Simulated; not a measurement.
# C2H2F4O: one molecule under many settings, part 2 of 2

Gaussian basis; the settings change from run to run. The steps go on from the part before.

### Step 7. B2GP-PLYP/6-31++G**

This run has coordinates scaled by 1.25.

in.yaml reads:

```yaml
crystal:
  periodic: [false, false, false]
  atoms:
    - {symbol: F, position_ang: [0.144567, -2.387325, 0.828651]}
    - {symbol: C, position_ang: [-0.164753, -1.400315, -0.518623]}
    - {symbol: O, position_ang: [-0.963039, 0.071619, -0.019257]}
    - {symbol: C, position_ang: [0.027851, 1.363071, 0.430419]}
    - {symbol: F, position_ang: [0.973426, 1.891950, -0.844945]}
    - {symbol: F, position_ang: [-0.947656, 2.602603, 0.908894]}
    - {symbol: F, position_ang: [1.063185, 0.977361, 1.674935]}
    - {symbol: H, position_ang: [1.019830, -1.134013, -1.144010]}
    - {symbol: H, position_ang: [-1.042786, -2.042826, -1.337563]}
basis:
  gaussian: {orbitals: "6-31++G**"}
hamiltonian: {xc: {name: B2GP-PLYP}}
output: {forces: true}
```

Started as:

```bash
> dft run in.yaml --threads 4 --pin off --events-out ev --progress --plain --max-ram 10444MiB
```

What it wrote, shortened:

```text
Functional definition: B2GP-PLYP
  name "B2GP-PLYP"
  cite "Karton, Tarnopolsky, Lamère, Schatz & Martin, J. Phys. Chem. A 112, 12868 (2008) doi:10.1021/jp801805p"
  cite "Becke, Phys. Rev. A 38, 3098 (1988) doi:10.1103/PhysRevA.38.3098"
  cite "Lee, Yang & Parr, Phys. Rev. B 37, 785 (1988) doi:10.1103/PhysRevB.37.785"
[...]
1240 factors; integrals over basis functions are off by at most 5.9e-4 eV
[...]
mean field -14981.46149877 eV, -550.5585552803 hartree, gradient 6.9e-6 eV, S^2 0.000000; 0 other end points of the search recorded, 0 dependent functions left out
7 core orbitals not correlated: weight in the atoms' cores, before any rotation towards them, 1.000 or more for the frozen orbitals, at most 0.000 for the correlated occupied ones
reference -14981.46165268 eV, -550.5585609366 hartree; 22, 22 occupied and 116, 116 virtual orbitals, 1240 factors
second order -41.20818284 eV of doubles, -0.00000000 eV of singles
[...]
Total energy: -14996.29659850 eV, -551.1037351401 hartree
Atom 0 at     0.144567    -2.387325     0.828651 Å, force    -1.058791     3.275731    -4.257472 eV/Å
Atom 1 at    -0.164753    -1.400315    -0.518623 Å, force     0.833803    -0.360300    -0.342952 eV/Å
Atom 2 at    -0.963039     0.071619    -0.019257 Å, force     4.609405     0.766600     0.377528 eV/Å
Atom 3 at     0.027851     1.363071     0.430419 Å, force     0.193492    -0.104720     0.167209 eV/Å
Atom 4 at     0.973426     1.891950    -0.844945 Å, force    -3.328637    -1.829366     4.600585 eV/Å
Atom 5 at    -0.947656     2.602603     0.908894 Å, force     3.844983    -4.869175    -1.903839 eV/Å
Atom 6 at     1.063185     0.977361     1.674935 Å, force    -3.780680     1.553182    -4.617978 eV/Å
Atom 7 at     1.019830    -1.134013    -1.144010 Å, force    -4.114679    -0.838415     2.617023 eV/Å
Atom 8 at    -1.042786    -2.042826    -1.337563 Å, force     2.801103     2.406462     3.359897 eV/Å
Dipole moment:    -0.053771    -0.403272    -0.734298 e Å
```

Wall time 8 s (4 threads of Arm Neoverse V1, shared host); peak memory 0.51 GiB.

Largest force 6.490 eV/Å, dipole 4.03 D.

### Step 8. r2SCAN0/6-31++G**

This run has atoms shaken by 0.15 Å, D4 dispersion, high accuracy.

in.yaml reads:

```yaml
crystal:
  periodic: [false, false, false]
  atoms:
    - {symbol: F, position_ang: [0.008447, -2.124415, 0.568812]}
    - {symbol: C, position_ang: [-0.241478, -0.860399, -0.367844]}
    - {symbol: O, position_ang: [-0.801534, -0.188227, 0.174309]}
    - {symbol: C, position_ang: [-0.014466, 1.049757, 0.319474]}
    - {symbol: F, position_ang: [0.662200, 1.172181, -0.722921]}
    - {symbol: F, position_ang: [-0.619204, 2.111218, 0.809930]}
    - {symbol: F, position_ang: [0.644161, 0.709033, 1.609840]}
    - {symbol: H, position_ang: [0.953049, -0.696596, -1.084378]}
    - {symbol: H, position_ang: [-0.827217, -1.593042, -1.104045]}
basis:
  gaussian: {orbitals: "6-31++G**"}
hamiltonian: {xc: {name: r2SCAN0}, dispersion: d4}
accuracy: high
output: {forces: true}
```

Launched as before.

What it wrote, shortened:

```text
Functional definition: r2SCAN0
  name "r2SCAN0"
  cite "Bursch, Neugebauer, Ehlert & Grimme, J. Chem. Phys. 156, 134105 (2022) doi:10.1063/5.0086040"
  cite "Furness, Kaplan, Ning, Perdew & Sun, J. Phys. Chem. Lett. 11, 8208 (2020) doi:10.1021/acs.jpclett.0c02405"
  cite "Furness, Kaplan, Ning, Perdew & Sun, J. Phys. Chem. Lett. 11, 9248 (2020) doi:10.1021/acs.jpclett.0c03077"
  parent r2scan
[...]
3069 factors; integrals over basis functions are off by at most 3.3e-9 eV
[...]
mean field -15004.75053989 eV, -551.4144117559 hartree, gradient 6.9e-8 eV, S^2 0.000000; 0 other end points of the search recorded, 0 dependent functions left out
[...]
reference -15004.75054136 eV, -551.4144118099 hartree; 29, 29 occupied and 116, 116 virtual orbitals, 3069 factors
Total energy: -15004.79438551 eV, -551.4160230526 hartree
Atom 0 at     0.008447    -2.124415     0.568812 Å, force     0.896848     1.185134    -0.461884 eV/Å
Atom 1 at    -0.241478    -0.860399    -0.367844 Å, force    19.615909   -32.376072   -22.872488 eV/Å
Atom 2 at    -0.801534    -0.188227     0.174309 Å, force   -18.040769    28.672573    17.878172 eV/Å
Atom 3 at    -0.014466     1.049757     0.319474 Å, force    -0.581927    -1.034441     8.673656 eV/Å
Atom 4 at     0.662200     1.172181    -0.722921 Å, force     1.266000     2.575744    -0.567617 eV/Å
Atom 5 at    -0.619204     2.111218     0.809930 Å, force    -0.987974    -0.302837    -2.686557 eV/Å
Atom 6 at     0.644161     0.709033     1.609840 Å, force     0.530286     0.155351    -3.656523 eV/Å
Atom 7 at     0.953049    -0.696596    -1.084378 Å, force    -3.625786    -0.617608     2.847345 eV/Å
Atom 8 at    -0.827217    -1.593042    -1.104045 Å, force     0.927413     1.742157     0.845894 eV/Å
Dipole moment:    -0.085894     0.818978    -0.649910 e Å
```

It took 13 s on 4 threads of Arm Neoverse V1, shared host; peak memory 0.81 GiB.

Largest force 44.228 eV/Å, dipole 5.04 D.

### Step 9. RPBE/6-31++G**

Options: density fitting with def2-universal-jkfit, D3(BJ) dispersion.

in.yaml reads:

```yaml
crystal:
  periodic: [false, false, false]
  atoms:
    - {symbol: F, position_ang: [0.115654, -1.909860, 0.662921]}
    - {symbol: C, position_ang: [-0.131802, -1.120252, -0.414898]}
    - {symbol: O, position_ang: [-0.770432, 0.057295, -0.015405]}
    - {symbol: C, position_ang: [0.022280, 1.090456, 0.344335]}
    - {symbol: F, position_ang: [0.778741, 1.513560, -0.675956]}
    - {symbol: F, position_ang: [-0.758125, 2.082082, 0.727115]}
    - {symbol: F, position_ang: [0.850548, 0.781889, 1.339948]}
    - {symbol: H, position_ang: [0.815864, -0.907210, -0.915208]}
    - {symbol: H, position_ang: [-0.834228, -1.634261, -1.070051]}
basis:
  gaussian: {orbitals: "6-31++G**", fitting: {mean_field: def2-universal-jkfit}}
hamiltonian: {xc: {name: RPBE}, dispersion: d3bj}
output: {forces: true}
```

Launched as before.

What it wrote, shortened:

```text
Functional definition: RPBE
  name "RPBE"
  cite "Hammer, Hansen & Nørskov, Phys. Rev. B 59, 7413 (1999) doi:10.1103/PhysRevB.59.7413"
  cite "Perdew, Burke & Ernzerhof, Phys. Rev. Lett. 77, 3865 (1996) doi:10.1103/PhysRevLett.77.3865"
[...]
571 factors; integrals over basis functions are off by at most 2.0e-1 eV
[...]
mean field -15020.24226494 eV, -551.9837221505 hartree, gradient 1.4e-5 eV, S^2 0.000000; 0 other end points of the search recorded, 0 dependent functions left out
[...]
reference -15020.24233255 eV, -551.9837246353 hartree; 29, 29 occupied and 116, 116 virtual orbitals, 571 factors
Total energy: -15020.91307251 eV, -552.0083738742 hartree
Atom 0 at     0.115654    -1.909860     0.662921 Å, force     0.276339    -0.882135     1.070541 eV/Å
Atom 1 at    -0.131802    -1.120252    -0.414898 Å, force     0.099242     0.081157    -0.870575 eV/Å
Atom 2 at    -0.770432     0.057295    -0.015405 Å, force    -1.221159    -0.186003    -0.147647 eV/Å
Atom 3 at     0.022280     1.090456     0.344335 Å, force    -0.178727    -0.335849    -0.103543 eV/Å
Atom 4 at     0.778741     1.513560    -0.675956 Å, force     0.966519     0.541039    -1.324380 eV/Å
Atom 5 at    -0.758125     2.082082     0.727115 Å, force    -1.063983     1.287878     0.500973 eV/Å
Atom 6 at     0.850548     0.781889     1.339948 Å, force     1.068955    -0.403584     1.295641 eV/Å
Atom 7 at     0.815864    -0.907210    -0.915208 Å, force     0.302467     0.062350    -0.180042 eV/Å
Atom 8 at    -0.834228    -1.634261    -1.070051 Å, force    -0.249654    -0.164853    -0.240968 eV/Å
Dipole moment:     0.015340    -0.173676    -0.376587 e Å
```

Wall time 1.4 s (4 threads of Arm Neoverse V1, shared host).

Largest force 1.744 eV/Å, dipole 1.99 D.

### Step 10. wB97X/aug-cc-pVDZ

Set apart from the defaults: unrestricted orbitals, density fitting with def2-universal-jkfit.

Changes to in.yaml since step 9:

```diff
@@ -13,4 +13,5 @@
 basis:
-  gaussian: {orbitals: "6-31++G**", fitting: {mean_field: def2-universal-jkfit}}
-hamiltonian: {xc: {name: RPBE}, dispersion: d3bj}
+  gaussian: {orbitals: aug-cc-pVDZ, fitting: {mean_field: def2-universal-jkfit}}
+magnetization: {spin_polarized: true, initial_magnetization: 0}
+hamiltonian: {xc: {name: wB97X}}
 output: {forces: true}
```

The command is unchanged.

What it wrote, shortened:

```text
Functional definition: wB97X
  name "wB97X"
  cite "Chai & Head-Gordon, J. Chem. Phys. 128, 084106 (2008) doi:10.1063/1.2834918"
  cite "Becke, J. Chem. Phys. 107, 8554 (1997) doi:10.1063/1.475007"
[...]
  # The coefficients of nought are those of the uniform gas.
[...]
      + exact_x_lr(omega)
[...]
      + integral(e_c_pw_opposite_spin*poly(b97_u_opposite, 1, cos1, cos2, cos3, cos4))
571 factors; integrals over basis functions are off by at most 2.3e-1 eV
571 factors; integrals over basis functions are off by at most 9.6e-5 eV
[...]
mean field -15019.85699171 eV, -551.9695636207 hartree, gradient 3.7e-5 eV, S^2 0.000000; 0 other end points of the search recorded, 0 dependent functions left out
[...]
reference -15019.85695047 eV, -551.9695621052 hartree; 29, 29 occupied and 150, 150 virtual orbitals, 571 factors
Total energy: -15019.85695047 eV, -551.9695621052 hartree
Atom 0 at     0.115654    -1.909860     0.662921 Å, force     0.110435    -0.334022     0.502935 eV/Å
Atom 1 at    -0.131802    -1.120252    -0.414898 Å, force    -0.030882     0.185394    -0.428147 eV/Å
Atom 2 at    -0.770432     0.057295    -0.015405 Å, force    -0.318558    -0.031180     0.005792 eV/Å
Atom 3 at     0.022280     1.090456     0.344335 Å, force    -0.176784    -0.273994    -0.084085 eV/Å
Atom 4 at     0.778741     1.513560    -0.675956 Å, force     0.338511     0.182033    -0.443224 eV/Å
Atom 5 at    -0.758125     2.082082     0.727115 Å, force    -0.351938     0.481039     0.182507 eV/Å
Atom 6 at     0.850548     0.781889     1.339948 Å, force     0.377947    -0.146694     0.438237 eV/Å
Atom 7 at     0.815864    -0.907210    -0.915208 Å, force     0.185326     0.048095    -0.070933 eV/Å
Atom 8 at    -0.834228    -1.634261    -1.070051 Å, force    -0.134058    -0.110672    -0.103082 eV/Å
Dipole moment:     0.015702    -0.184645    -0.394838 e Å
```

Wall time 9.5 s (4 threads of Arm Neoverse V1, shared host); peak memory 0.73 GiB.

Largest force 0.623 eV/Å, dipole 2.09 D, ⟨S²⟩ 0.000.

### Step 11. All runs side by side

```
              level  charge  multiplicity              geometry  functions  energy (eV)   time
      B3LYP5/6-31G*       0             1  shaken, point charge        109   -15009.551  1.4 s
  BLYP/x2c-TZVPPall       0             1               relaxed        245   -15038.135  3.7 s
   wB97/aug-cc-pVDZ      -1             2               relaxed        179   -15020.267   34 s
 PBEsol/aug-cc-pVDZ       1             2               relaxed        179   -14949.380   21 s
    PBE0/cc-pVTZ-DK       0             1               relaxed        238   -15024.115  3.7 s
B2GP-PLYP/6-31++G**       0             1                scaled        145   -14996.297    8 s
  r2SCAN0/6-31++G**       0             1                shaken        145   -15004.794   13 s
     RPBE/6-31++G**       0             1               relaxed        145   -15020.913  1.4 s
  wB97X/aug-cc-pVDZ       0             1               relaxed        179   -15019.857  9.5 s
```

### Step 12. Outcome

This closing draws on all 2 parts.

```
                                         quantity                   value
                                             runs                       9
                                         quickest   RPBE/6-31++G**, 1.4 s
                                          slowest  wB97/aug-cc-pVDZ, 34 s
spread of total energies, same state and geometry                 18.3 eV
                  dipole, same state and geometry          1.91 to 2.09 D
```

**Reading.** Run time spans a factor of 24, from RPBE/6-31++G** to wB97/aug-cc-pVDZ. The jobs differ in tasks and options as well as level. Total energies at one charge and spin differ by 18 eV between levels, so only differences within one level mean anything. At the PBE0-D4/def2-TZVP geometry and in the same state, runs without warnings or point charges leave forces up to 1.74 eV/Å (RPBE/6-31++G**), against 44.2 eV/Å where the atoms were moved. At that geometry and state the dipole changes by 10 % between the lowest and highest value.
